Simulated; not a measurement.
# CaPd3O4: from the listed structure to its properties

This session takes CaPd3O4 and sets out to relax cell and atoms.

Computed with an electronic-structure code (DFT PBE, scalar-relativistic, plane waves, PAW, unless a step's input says otherwise).

It takes space group Pm-3n (No. 223, cubic). The conventional cell has a = 5.747 Å, b = 5.747 Å, c = 5.747 Å, α = 90.00°, β = 90.00°, γ = 90.00°. Ca (site symmetry m-3) has 8 O at 2.49 Å as nearest neighbours. Pd (site symmetry -4m2) is surrounded by 4 O at 2.03 Å. O (site symmetry 32) is surrounded by 3 Pd at 2.03 Å and 2 Ca at 2.49 Å.

Structure file:

```
Ca Pd O
1.0
     5.74700    0.00000    0.00000
     0.00000    5.74700    0.00000
     0.00000    0.00000    5.74700
Ca Pd O
2 6 8
Direct
  0.00000 0.00000 0.00000
  0.50000 0.50000 0.50000
  0.25000 0.00000 0.50000
  0.50000 0.75000 0.00000
  0.75000 0.00000 0.50000
  0.50000 0.25000 0.00000
  0.00000 0.50000 0.75000
  0.00000 0.50000 0.25000
  0.25000 0.25000 0.25000
  0.25000 0.75000 0.75000
  0.75000 0.75000 0.25000
  0.75000 0.25000 0.75000
  0.75000 0.75000 0.75000
  0.75000 0.25000 0.25000
  0.25000 0.25000 0.75000
  0.25000 0.75000 0.25000
```

The structure comes from the Crystallography Open Database.

The structure above is the start of the run; the results belong to its end.

| quantity | value |
| --- | --- |
| relaxed cell | a = 5.816 Å, b = 5.816 Å, c = 5.816 Å, α = 90.00°, β = 90.00°, γ = 90.00° |
| space group (0.01 Å) | Pm-3n (No. 223) |
| volume | 12.30 Å³/atom |
| formation energy (elements from runs with the same settings, not shown) | -1.17 eV/atom |

The cell grew by 3.7 % in volume on relaxing. PBE usually gives cells somewhat too large. A measured lattice constant a of CaPd3O4 is 5.747 Å (powder; quoted in “Bonding and Electronic Nature of the Anionic Framework in LaPd3S4”, 2022, arxiv:2207.03387); the calculated 5.816 Å misses it by +1.2 %. That is the cell relaxed with PBE, without thermal expansion or zero-point motion. CaPd3O4 is measured to have a gap, so the metal found with PBE is a failure of that level.

Q: Write the input and the launch command of the relaxation that these results rest on.

A: The one used for the relaxation. It is one of several that fit.

input.yaml

```yaml
crystal:
  lattice:
    - [5.747, 0.0, 0.0]
    - [0.0, 5.747, 0.0]
    - [0.0, 0.0, 5.747]
  atoms:
    - { symbol: Ca, position: [0.0, 0.0, 0.0] }
    - { symbol: Ca, position: [0.5, 0.5, 0.5] }
    - { symbol: Pd, position: [0.25, 0.0, 0.5] }
    - { symbol: Pd, position: [0.5, 0.75, 0.0] }
    - { symbol: Pd, position: [0.75, 0.0, 0.5] }
    - { symbol: Pd, position: [0.5, 0.25, 0.0] }
    - { symbol: Pd, position: [0.0, 0.5, 0.75] }
    - { symbol: Pd, position: [0.0, 0.5, 0.25] }
    - { symbol: O, position: [0.25, 0.25, 0.25] }
    - { symbol: O, position: [0.25, 0.75, 0.75] }
    - { symbol: O, position: [0.75, 0.75, 0.25] }
    - { symbol: O, position: [0.75, 0.25, 0.75] }
    - { symbol: O, position: [0.75, 0.75, 0.75] }
    - { symbol: O, position: [0.75, 0.25, 0.25] }
    - { symbol: O, position: [0.25, 0.25, 0.75] }
    - { symbol: O, position: [0.25, 0.75, 0.25] }
basis:
  ecutwfc: 420
kpoints:
  mp_grid: { grid: [6, 6, 6] }
hamiltonian:
  xc: pbe
scf:
  occupations: { method: gaussian, width: 0.1 }
output:
  forces: true
  stress: true
  eigenvalues: true
  write_density: true
  write_potential: true
  elf: true
  volumetric_format: npy
relax:
  adjacent_minimum: "off"
  f_tol: 0.005
  max_steps: 80
  cell: { stress_tol: 0.05 }
```

Run with:

```sh
$ dft run input.yaml --threads 4 --pin off --max-ram 10240MiB --backend cpu --events-out ev --progress --plain --runs-dir out
```

Wall time of the runs with 16 atoms in the input: PBE single point, 2.1 s; PBE cell relaxation, 17 s. They ran on 4 threads of AMD EPYC 9R45 (Zen 5). The times give a sense of scale, and aren't a controlled comparison. The hosts were shared with other jobs. The program was a development build.
